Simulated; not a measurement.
# GaGe: energies, forces and stress near the listed structure

A set of self-consistent runs on GaGe under random distortions, further strains and shifts, swapped elements, distortions that keep the symmetry, to map its energy surface near the listed cell.

Method: DFT PBEsol, scalar-relativistic, plane waves, PAW.

## (1) Starting point

The structure is cubic, space group F-43m (No. 216). The conventional cell has a = 5.796 Å, b = 5.796 Å, c = 5.796 Å, α = 90.00°, β = 90.00°, γ = 90.00°. Ga (site symmetry -43m) is surrounded by 4 Ge at 2.51 Å. Ge (site symmetry -43m) has 4 Ga at 2.51 Å as nearest neighbours.

Coordinates:

```
Ga Ge
1.0
     0.00000    2.89784    2.89784
     2.89784    0.00000    2.89784
     2.89784    2.89784    0.00000
Ga Ge
1 1
Cartesian
  4.3468 4.3468 4.3468
  0.0000 0.0000 0.0000
```

The structure comes from the Materials Project (structure only).

## (2) Random moves and strain, cell strained

Against the listed cell: strain xx, yy, zz, yz, xz, xy = -2.4, -3.4, -1.5, +2.0, +0.5, -1.8 %; atoms moved by 0.03 Å root mean square, at most 0.03 Å.

input.yaml reads:

```yaml
crystal:
  lattice:
    - [-0.0379037995, 2.8585782138, 2.910884298]
    - [2.8418576539, 0.0052450976, 2.8677354008]
    - [2.7743378887, 2.7479095514, 0.0727648628]
  atoms:
    - { symbol: Ga, position: [0.757091479, 0.7450066325, 0.7528089849] }
    - { symbol: Ge, position: [-0.007091479, 0.0049933675, -0.0028089849] }
basis:
  ecutwfc: 420
kpoints:
  mp_grid: { grid: [12, 12, 12] }
hamiltonian:
  xc: pbesol
scf:
  occupations: { method: gaussian, width: 0.1 }
output:
  forces: true
  stress: true
  eigenvalues: true
```

What it wrote, shortened:

```text
Warning: RAYON_NUM_THREADS=1 ignored (pool sized by the plan → 1); use --threads N
[...]
Pseudopotentials: kind: paw
Pseudopotential: Ga, paw, valence charge 13, recommended cutoff 420 eV (normal), Ga.paw
Pseudopotential: Ge, paw, valence charge 14, recommended cutoff 420 eV (normal), Ge.paw
Functional definition: PBEsol
[...]
Crystal: 2 atoms, lattice volume = 45.140 Å³
Basis set: ecut = 420 eV, 895 PW (Γ), exchange–correlation on 60×54×54 points (8 copies of the dense FFT grid, shifted against one another)
Bands: 18, of which v1, the nominal top of the filled ones, is band 14 counted from 1 (13 counted from 0)
Symmetry: 1 space group operations
Space group: P1 (ITA 1), of the structure as read, at distance tolerance 3.6e-5 Å
k-points: 868 of 1728 (time reversal used)
[...]
SCF iter   1: F=—  HF=-7996.279886 eV  |F-HF|=—  |Δ(HF+E_count)|=         —  Δρ=2.49e-3  dr2=3.13e-3  ethr=1.77e-3  ⟨swp⟩=5.5  Hψ=73919  notcnv=0
[...]
SCF iter   6: F=-7996.278333 eV  HF=-7996.278333 eV  |F-HF|=9.60e-8  |Δ(HF+E_count)|=   3.19e-7  Δρ=1.24e-5  dr2=6.59e-8  ethr=3.70e-10  ⟨swp⟩=5.4  Hψ=70767  notcnv=0
[...]
SCF converged after 6 iterations
Free energy (F): -7996.278333 eV
[...]
E sigma→0 (E₀):  -7996.275251 eV
Entropy (-TS):   -0.006165 eV (-3.082 meV/atom)
Fermi energy:    7.013726 eV
[...]
--- Forces (eV/Å), atoms counted from 1 ---
  atom   1  Ga     0.43489943    -0.11563406    -0.40228966
  atom   2  Ge    -0.43488840     0.11563492     0.40228193
[...]
--- Stress (GPa, compression-positive) ---
        1.874497       2.500169       0.950619
        2.500169       1.657159      -2.820460
        0.950619      -2.820460       1.988140
  P = ⅓ Tr σ = 1.8399 GPa (18.399 kbar)
--- Band table (eV; the first three rows and the last of 868) ---
  k-point 0: bands = ["-16.9038", "-16.8918", "-16.8906", "-16.8711", "-16.8670", "-7.3418", "-7.3340", "-7.3229", "-7.2568", "-7.2544", "-3.9498", "8.6598", "8.9363", "9.0228", "9.6838", "11.1232", "11.6325", "12.0858"]
[...]
```

Run time: 1.8 min. Hardware: 1 thread of an Arm CPU, shared host; peak memory 0.93 GiB.

Sizes of the forces (eV/Å): Ga1 0.60, Ge2 0.60.

## (3) One element swapped, cell strained: Ga → Tl, first probe

What differs from the listed cell: Tl takes all sites of Ga, and lengths are scaled by 1.057 as a first guess of the size; strain xx, yy, zz, yz, xz, xy = -3.7, -3.7, -3.7, +0.0, +0.0, +0.0 %.

input.yaml reads:

```yaml
crystal:
  lattice:
    - [0.0, 2.9485945407, 2.9485945407]
    - [2.9485945407, 0.0, 2.9485945407]
    - [2.9485945407, 2.9485945407, 0.0]
  atoms:
    - { symbol: Tl, position: [0.75, 0.75, 0.75] }
    - { symbol: Ge, position: [0.0, 0.0, 0.0] }
basis:
  ecutwfc: 420
kpoints:
  mp_grid: { grid: [6, 6, 6] }
hamiltonian:
  xc: pbesol
scf:
  occupations: { method: gaussian, width: 0.1 }
output:
  forces: true
  stress: true
  eigenvalues: true
```

What it wrote, shortened:

```text
[...]
SCF converged after 7 iterations
Free energy (F): -15548.009478 eV
[...]
E sigma→0 (E₀):  -15548.005051 eV
Entropy (-TS):   -0.008855 eV (-4.427 meV/atom)
Fermi energy:    8.705716 eV
[...]
--- Forces (eV/Å), atoms counted from 1 ---
  atom   1  Tl     0.00000000    -0.00000000    -0.00000000
  atom   2  Ge    -0.00000000    -0.00000000     0.00000000
[...]
--- Stress (GPa, compression-positive) ---
        9.815275       0.000000       0.000000
        0.000000       9.815275      -0.000000
        0.000000      -0.000000       9.815275
  P = ⅓ Tr σ = 9.8153 GPa (98.153 kbar)
--- Band table (eV; the first three rows and the last of 16) ---
  k-point 0: bands = ["-15.5010", "-15.5010", "-15.5010", "-15.4772", "-15.4772", "-2.8690", "-2.8690", "-2.8690", "-2.6443", "-2.5473", "-2.5473", "9.9883", "10.9286", "10.9286", "10.9286", "13.4069", "13.4069", "13.4069"]
[...]
```

Wall time 2.7 s (1 thread of an Arm CPU, shared host); peak memory 0.3 GiB.

## (4) One element swapped, cell strained: Ga → Tl

input.yaml, as its differences from that of step 3:

```diff
@@ -11,3 +11,3 @@
 kpoints:
-  mp_grid: { grid: [6, 6, 6] }
+  mp_grid: { grid: [12, 12, 12] }
 hamiltonian:
```

What it wrote, shortened:

```text
Warning: RAYON_NUM_THREADS=1 ignored (pool sized by the plan → 1); use --threads N
[...]
[... 1 set-up line as earlier in the session ...]
Pseudopotential: Tl, paw, valence charge 13, recommended cutoff 420 eV (normal), Tl.paw
[... 2 set-up lines as earlier in the session ...]
[...]
Crystal: 2 atoms, lattice volume = 51.271 Å³
Basis set: ecut = 420 eV, 965 PW (Γ), exchange–correlation on 60×60×60 points (8 copies of the dense FFT grid, shifted against one another)
Bands: 18, of which v1, the nominal top of the filled ones, is band 14 counted from 1 (13 counted from 0)
Symmetry: 24 space group operations
Space group: F-43m (ITA 216), of the structure as read, at distance tolerance 3.7e-5 Å
k-points: 72 of 1728 (time reversal used)
[...]
SCF iter   1: F=—  HF=-15547.978692 eV  |F-HF|=—  |Δ(HF+E_count)|=         —  Δρ=2.41e-3  dr2=3.90e-3  ethr=1.77e-3  ⟨swp⟩=6.0  Hψ=6676  notcnv=0
[...]
SCF iter   6: F=-15547.977665 eV  HF=-15547.977665 eV  |F-HF|=8.38e-9  |Δ(HF+E_count)|=   2.18e-7  Δρ=6.83e-6  dr2=2.82e-8  ethr=3.70e-10  ⟨swp⟩=5.7  Hψ=5563  notcnv=0
[...]
SCF converged after 6 iterations
Free energy (F): -15547.977665 eV
[...]
E sigma→0 (E₀):  -15547.974578 eV
Entropy (-TS):   -0.006175 eV (-3.088 meV/atom)
Fermi energy:    8.804588 eV
[...]
--- Forces (eV/Å), atoms counted from 1 ---
  atom   1  Tl     0.00000000    -0.00000000     0.00000000
  atom   2  Ge    -0.00000000     0.00000000    -0.00000000
[...]
--- Stress (GPa, compression-positive) ---
        9.768182       0.000000       0.000000
        0.000000       9.768182      -0.000000
       -0.000000      -0.000000       9.768182
  P = ⅓ Tr σ = 9.7682 GPa (97.682 kbar)
--- Band table (eV; the first three rows and the last of 72) ---
  k-point 0: bands = ["-15.4963", "-15.4963", "-15.4963", "-15.4725", "-15.4725", "-2.8711", "-2.8711", "-2.8711", "-2.6425", "-2.5497", "-2.5497", "9.9901", "10.9307", "10.9307", "10.9307", "13.4073", "13.4073", "13.4073"]
[...]
```

Run time: 8.8 s. Hardware: 1 thread of an Arm CPU, shared host; peak memory 0.36 GiB.

## (5) A distortion that keeps the symmetry

Against the listed cell: strain xx, yy, zz, yz, xz, xy = -3.7, -3.7, -3.7, +0.0, +0.0, +0.0 %.

input.yaml reads:

```yaml
crystal:
  lattice:
    - [0.0, 2.7893487206, 2.7893487206]
    - [2.7893487206, 0.0, 2.7893487206]
    - [2.7893487206, 2.7893487206, 0.0]
  atoms:
    - { symbol: Ga, position: [0.75, 0.75, 0.75] }
    - { symbol: Ge, position: [0.0, 0.0, 0.0] }
basis:
  ecutwfc: 420
kpoints:
  mp_grid: { grid: [12, 12, 12] }
hamiltonian:
  xc: pbesol
scf:
  occupations: { method: gaussian, width: 0.1 }
output:
  forces: true
  stress: true
  eigenvalues: true
```

What it wrote, shortened:

```text
Warning: RAYON_NUM_THREADS=1 ignored (pool sized by the plan → 1); use --threads N
[...]
[... 4 set-up lines as earlier in the session ...]
[...]
Crystal: 2 atoms, lattice volume = 43.405 Å³
Basis set: ecut = 420 eV, 869 PW (Γ), exchange–correlation on 54×54×54 points (8 copies of the dense FFT grid, shifted against one another)
Bands: 18, of which v1, the nominal top of the filled ones, is band 14 counted from 1 (13 counted from 0)
[... 1 set-up line as earlier in the session ...]
Space group: F-43m (ITA 216), of the structure as read, at distance tolerance 3.5e-5 Å
k-points: 72 of 1728 (time reversal used)
[...]
SCF iter   1: F=—  HF=-7996.286621 eV  |F-HF|=—  |Δ(HF+E_count)|=         —  Δρ=2.47e-3  dr2=2.86e-3  ethr=1.77e-3  ⟨swp⟩=5.4  Hψ=6117  notcnv=0
[...]
SCF iter   6: F=-7996.285008 eV  HF=-7996.285008 eV  |F-HF|=1.17e-7  |Δ(HF+E_count)|=   6.19e-7  Δρ=1.45e-5  dr2=9.82e-8  ethr=3.70e-10  ⟨swp⟩=5.6  Hψ=5859  notcnv=0
[...]
SCF converged after 6 iterations
Free energy (F): -7996.285008 eV
[...]
E sigma→0 (E₀):  -7996.281349 eV
Entropy (-TS):   -0.007318 eV (-3.659 meV/atom)
Fermi energy:    7.455172 eV
[...]
--- Forces (eV/Å), atoms counted from 1 ---
  atom   1  Ga     0.00000000    -0.00000000    -0.00000000
  atom   2  Ge    -0.00000000     0.00000000     0.00000000
[...]
--- Stress (GPa, compression-positive) ---
        4.259772      -0.000000       0.000000
       -0.000000       4.259772      -0.000000
       -0.000000      -0.000000       4.259772
  P = ⅓ Tr σ = 4.2598 GPa (42.598 kbar)
--- Band table (eV; the first three rows and the last of 72) ---
  k-point 0: bands = ["-16.4378", "-16.4378", "-16.4378", "-16.4100", "-16.4100", "-6.9007", "-6.9007", "-6.9007", "-6.8169", "-6.8169", "-3.7240", "9.4284", "9.4284", "9.4284", "10.6769", "12.0903", "12.0903", "12.0903"]
[...]
```

Wall time 8.1 s (1 thread of an Arm CPU, shared host); peak memory 0.35 GiB.

## (6) A change within a subgroup

Against the listed cell: strain xx, yy, zz, yz, xz, xy = -3.3, -2.5, -3.3, -1.0, +0.4, -1.0 %; atoms moved by 0.10 Å root mean square, at most 0.10 Å.

input.yaml reads:

```yaml
crystal:
  lattice:
    - [-0.0174160424, 2.7958688696, 2.7728020314]
    - [2.813342869, -0.05795688, 2.813342869]
    - [2.7728020314, 2.7958688696, -0.0174160424]
  atoms:
    - { symbol: Ga, position: [0.7649077135, 0.7473778661, 0.7649077135] }
    - { symbol: Ge, position: [-0.0149077135, 0.0026221339, -0.0149077135] }
basis:
  ecutwfc: 420
kpoints:
  mp_grid: { grid: [12, 12, 12] }
hamiltonian:
  xc: pbesol
scf:
  occupations: { method: gaussian, width: 0.1 }
output:
  forces: true
  stress: true
  eigenvalues: true
  populations: true
```

What it wrote, shortened:

```text
Warning: RAYON_NUM_THREADS=1 ignored (pool sized by the plan → 1); use --threads N
[...]
[... 4 set-up lines as earlier in the session ...]
[...]
Crystal: 2 atoms, lattice volume = 44.340 Å³
Basis set: ecut = 420 eV, 879 PW (Γ), exchange–correlation on 54×54×54 points (8 copies of the dense FFT grid, shifted against one another)
Bands: 18, of which v1, the nominal top of the filled ones, is band 14 counted from 1 (13 counted from 0)
Symmetry: 2 space group operations
Space group: Cm (ITA 8), of the structure as read, at distance tolerance 3.5e-5 Å
k-points: 476 of 1728 (time reversal used)
[...]
SCF converged after 6 iterations
Free energy (F): -7996.132290 eV
[...]
E sigma→0 (E₀):  -7996.129562 eV
Entropy (-TS):   -0.005456 eV (-2.728 meV/atom)
Fermi energy:    7.211981 eV
[...]
--- Forces (eV/Å), atoms counted from 1 ---
  atom   1  Ga    -1.09397245    -1.21168510    -1.09397245
  atom   2  Ge     1.09395314     1.21165605     1.09395314
[...]
--- Stress (GPa, compression-positive) ---
        4.510190       5.351435       6.918260
        5.351434       3.697337       5.351434
        6.918260       5.351435       4.510190
  P = ⅓ Tr σ = 4.2392 GPa (42.392 kbar)
--- Band table (eV; the first three rows and the last of 476) ---
  k-point 0: bands = ["-16.7185", "-16.7078", "-16.6994", "-16.6813", "-16.6782", "-7.2213", "-7.1649", "-7.1586", "-7.0901", "-7.0897", "-3.8525", "8.4627", "9.2490", "9.6829", "10.1456", "11.4474", "11.4676", "12.6174"]
[...]
--- Löwdin populations: 2 sites ---
  site symbol       q [e]
     0     Ga     13.0657
     1     Ge     13.8945
  spilling = 0.001475 (of n_electrons = 27.000000)
```

Wall time 69 s (1 thread of an Arm CPU, shared host); peak memory 0.63 GiB.

Site by site:

```tsv
atom	Löwdin electrons
Ga1	13.07
Ge2	13.89
```

## (7) A change within the space group

What differs from the listed cell: strain xx, yy, zz, yz, xz, xy = +1.1, +1.1, +1.1, +0.0, +0.0, +0.0 %.

input.yaml reads:

```yaml
crystal:
  lattice:
    - [0.0, 2.9307924863, 2.9307924863]
    - [2.9307924863, 0.0, 2.9307924863]
    - [2.9307924863, 2.9307924863, 0.0]
  atoms:
    - { symbol: Ga, position: [0.75, 0.75, 0.75] }
    - { symbol: Ge, position: [0.0, 0.0, 0.0] }
basis:
  ecutwfc: 420
kpoints:
  mp_grid: { grid: [12, 12, 12] }
hamiltonian:
  xc: pbesol
scf:
  occupations: { method: gaussian, width: 0.1 }
output:
  forces: true
  stress: true
  eigenvalues: true
```

What it wrote, shortened:

```text
Warning: RAYON_NUM_THREADS=1 ignored (pool sized by the plan → 1); use --threads N
[...]
[... 4 set-up lines as earlier in the session ...]
[...]
Crystal: 2 atoms, lattice volume = 50.348 Å³
Basis set: ecut = 420 eV, 941 PW (Γ), exchange–correlation on 60×60×60 points (8 copies of the dense FFT grid, shifted against one another)
Bands: 18, of which v1, the nominal top of the filled ones, is band 14 counted from 1 (13 counted from 0)
[... 2 set-up lines as earlier in the session ...]
k-points: 72 of 1728 (time reversal used)
[...]
SCF iter   1: F=—  HF=-7996.268788 eV  |F-HF|=—  |Δ(HF+E_count)|=         —  Δρ=2.74e-3  dr2=4.52e-3  ethr=1.77e-3  ⟨swp⟩=5.7  Hψ=6074  notcnv=0
[...]
SCF iter   6: F=-7996.267320 eV  HF=-7996.267321 eV  |F-HF|=4.66e-8  |Δ(HF+E_count)|=   2.25e-6  Δρ=1.45e-5  dr2=6.93e-8  ethr=3.70e-10  ⟨swp⟩=3.8  Hψ=5930  notcnv=0
[...]
SCF converged after 6 iterations
Free energy (F): -7996.267320 eV
[...]
E sigma→0 (E₀):  -7996.263626 eV
Entropy (-TS):   -0.007390 eV (-3.695 meV/atom)
Fermi energy:    5.830193 eV
[...]
--- Forces (eV/Å), atoms counted from 1 ---
  atom   1  Ga     0.00000000    -0.00000000     0.00000000
  atom   2  Ge    -0.00000000     0.00000000    -0.00000000
[...]
--- Stress (GPa, compression-positive) ---
       -3.930419       0.000000      -0.000000
        0.000000      -3.930419      -0.000000
       -0.000000      -0.000000      -3.930419
  P = ⅓ Tr σ = -3.9304 GPa (-39.304 kbar)
--- Band table (eV; the first three rows and the last of 72) ---
  k-point 0: bands = ["-18.0878", "-18.0878", "-18.0878", "-18.0704", "-18.0704", "-8.4414", "-8.4414", "-8.4414", "-8.3867", "-8.3867", "-4.5032", "7.4851", "7.4851", "7.4851", "7.5625", "10.1323", "10.1323", "10.1323"]
[...]
```

Run time: 8.9 s. Hardware: 1 thread of an Arm CPU, shared host; peak memory 0.37 GiB.

## (8) A distortion that keeps the symmetry

Against the listed cell: strain xx, yy, zz, yz, xz, xy = +1.3, +1.3, +1.3, +0.0, +0.0, +0.0 %.

input.yaml, as its differences from that of step 7:

```diff
@@ -2,5 +2,5 @@
   lattice:
-    - [0.0, 2.9307924863, 2.9307924863]
-    - [2.9307924863, 0.0, 2.9307924863]
-    - [2.9307924863, 2.9307924863, 0.0]
+    - [0.0, 2.9368200018, 2.9368200018]
+    - [2.9368200018, 0.0, 2.9368200018]
+    - [2.9368200018, 2.9368200018, 0.0]
   atoms:
```

What it wrote, shortened:

```text
Warning: RAYON_NUM_THREADS=1 ignored (pool sized by the plan → 1); use --threads N
[...]
[... 4 set-up lines as earlier in the session ...]
[...]
Crystal: 2 atoms, lattice volume = 50.660 Å³
Basis set: ecut = 420 eV, 965 PW (Γ), exchange–correlation on 60×60×60 points (8 copies of the dense FFT grid, shifted against one another)
Bands: 18, of which v1, the nominal top of the filled ones, is band 14 counted from 1 (13 counted from 0)
[... 2 set-up lines as earlier in the session ...]
k-points: 72 of 1728 (time reversal used)
[...]
SCF iter   1: F=—  HF=-7996.260951 eV  |F-HF|=—  |Δ(HF+E_count)|=         —  Δρ=2.77e-3  dr2=4.67e-3  ethr=1.77e-3  ⟨swp⟩=5.6  Hψ=6028  notcnv=0
[...]
SCF iter   6: F=-7996.259464 eV  HF=-7996.259464 eV  |F-HF|=4.23e-8  |Δ(HF+E_count)|=   2.20e-6  Δρ=1.45e-5  dr2=6.96e-8  ethr=3.70e-10  ⟨swp⟩=3.8  Hψ=5854  notcnv=0
[...]
SCF converged after 6 iterations
Free energy (F): -7996.259464 eV
[...]
E sigma→0 (E₀):  -7996.255765 eV
Entropy (-TS):   -0.007399 eV (-3.700 meV/atom)
Fermi energy:    5.768221 eV
[...]
--- Forces (eV/Å), atoms counted from 1 ---
  atom   1  Ga     0.00000000    -0.00000000    -0.00000000
  atom   2  Ge    -0.00000000     0.00000000    -0.00000000
[...]
--- Stress (GPa, compression-positive) ---
       -4.158067       0.000000       0.000000
       -0.000000      -4.158067      -0.000000
        0.000000       0.000000      -4.158067
  P = ⅓ Tr σ = -4.1581 GPa (-41.581 kbar)
--- Band table (eV; the first three rows and the last of 72) ---
  k-point 0: bands = ["-18.1525", "-18.1525", "-18.1525", "-18.1354", "-18.1354", "-8.5021", "-8.5021", "-8.5021", "-8.4484", "-8.4484", "-4.5332", "7.4109", "7.4109", "7.4109", "7.4421", "10.0566", "10.0566", "10.0566"]
[...]
```

Wall time 8.9 s (1 thread of an Arm CPU, shared host); peak memory 0.37 GiB.

## (9) A distortion of lower symmetry

The change: strain xx, yy, zz, yz, xz, xy = +4.3, +4.3, +4.3, +2.0, -2.0, -2.0 %; atoms moved by 0.06 Å root mean square, at most 0.06 Å.

input.yaml reads:

```yaml
crystal:
  lattice:
    - [-0.11591376, 3.080668978, 3.080668978]
    - [2.964755218, 0.0, 2.964755218]
    - [2.964755218, 2.964755218, 0.0]
  atoms:
    - { symbol: Ga, position: [0.7320689022, 0.7559770326, 0.7559770326] }
    - { symbol: Ge, position: [0.0179310978, -0.0059770326, -0.0059770326] }
basis:
  ecutwfc: 420
kpoints:
  mp_grid: { grid: [10, 12, 12] }
hamiltonian:
  xc: pbesol
scf:
  occupations: { method: gaussian, width: 0.1 }
output:
  forces: true
  stress: true
  eigenvalues: true
  populations: true
```

What it wrote, shortened:

```text
Warning: crystal.symmetry: narrowed to the stabiliser of the k-point mesh — unitary ops 6 → 2; excluded 4 operations that carry a point of the 10×12×12 mesh (shift [0, 0, 0]) off the mesh (the run samples exactly the mesh kpoints.mp_grid names, as under crystal.symmetry.detect: false, and [...]
Warning: RAYON_NUM_THREADS=1 ignored (pool sized by the plan → 1); use --threads N
[...]
[... 4 set-up lines as earlier in the session ...]
[...]
Crystal: 2 atoms, lattice volume = 55.176 Å³
Basis set: ecut = 420 eV, 1051 PW (Γ), exchange–correlation on 60×60×60 points (8 copies of the dense FFT grid, shifted against one another)
Bands: 18, of which v1, the nominal top of the filled ones, is band 14 counted from 1 (13 counted from 0)
[... 1 set-up line as earlier in the session ...]
k-points: 398 of 1440 (time reversal used)
[...]
SCF iter   1: F=—  HF=-7996.101032 eV  |F-HF|=—  |Δ(HF+E_count)|=         —  Δρ=3.13e-3  dr2=5.89e-3  ethr=1.77e-3  ⟨swp⟩=5.5  Hψ=33452  notcnv=0
[...]
SCF iter   7: F=-7996.099456 eV  HF=-7996.099456 eV  |F-HF|=1.68e-9  |Δ(HF+E_count)|=   2.75e-8  Δρ=4.32e-6  dr2=1.13e-8  ethr=3.70e-10  ⟨swp⟩=5.1  Hψ=26948  notcnv=0
[...]
SCF converged after 7 iterations
Free energy (F): -7996.099456 eV
[...]
E sigma→0 (E₀):  -7996.095955 eV
Entropy (-TS):   -0.007001 eV (-3.501 meV/atom)
Fermi energy:    4.967066 eV
[...]
--- Forces (eV/Å), atoms counted from 1 ---
  atom   1  Ga    -0.05083958     0.04196297     0.04196297
  atom   2  Ge     0.05082774    -0.04195378    -0.04195378
[...]
--- Stress (GPa, compression-positive) ---
       -6.501438       0.187895       0.187895
        0.187895      -6.584349      -0.132127
        0.187895      -0.132127      -6.584349
  P = ⅓ Tr σ = -6.5567 GPa (-65.567 kbar)
--- Band table (eV; the first three rows and the last of 398) ---
  k-point 0: bands = ["-19.0161", "-19.0158", "-18.9906", "-18.9891", "-18.9886", "-9.3046", "-9.3043", "-9.2930", "-9.2593", "-9.2590", "-4.9127", "5.7175", "5.9393", "6.7104", "6.7111", "9.0693", "9.1377", "9.1378"]
[...]
--- Löwdin populations: 2 sites ---
  site symbol       q [e]
     0     Ga     13.0589
     1     Ge     13.9070
  spilling = 0.001264 (of n_electrons = 27.000000)
```

Run time: 72 s. Hardware: 1 thread of an Arm CPU, shared host; peak memory 0.64 GiB.

Site by site:

```tsv
atom	Löwdin electrons
Ga1	13.06
Ge2	13.91
```

## (10) All points side by side

```
step                                         case  energy (meV/atom)  pressure (GPa)  largest force (eV/Å)  gap on the mesh (eV)
   2       random moves and strain, cell strained               +0.0             1.8                  0.60                  0.00
   4  one element swapped, cell strained: Ga → Tl                n/a             9.8                  0.00                  0.00
   5         a distortion that keeps the symmetry               -3.0             4.3                  0.00                  0.00
   6                   a change within a subgroup              +72.8             4.2                  1.97                  0.00
   7              a change within the space group               +5.8            -3.9                  0.00                  0.00
   8         a distortion that keeps the symmetry               +9.7            -4.2                  0.00                  0.00
   9               a distortion of lower symmetry             +89.6*            -6.6                  0.08                  0.00
```

Energies are counted from step 2, with the smearing taken to zero; a star marks another k mesh, which can shift energies by itself, so starred rows don't rank against the others. Other atoms or functionals have another zero of energy (n/a). A gap of 0.00 means none on the mesh at this level.

In words: Among the distorted cells of the listed formula and level the largest force, 1.97 eV/Å, comes in step 6, shared by 2 atoms. The pressure is 4.3 GPa in the smallest cell and -6.6 GPa in the largest; between them shape and moved atoms count too. The distorted cells of the listed formula and level show no gap on the mesh. Spin-orbit coupling is left out for Tl.
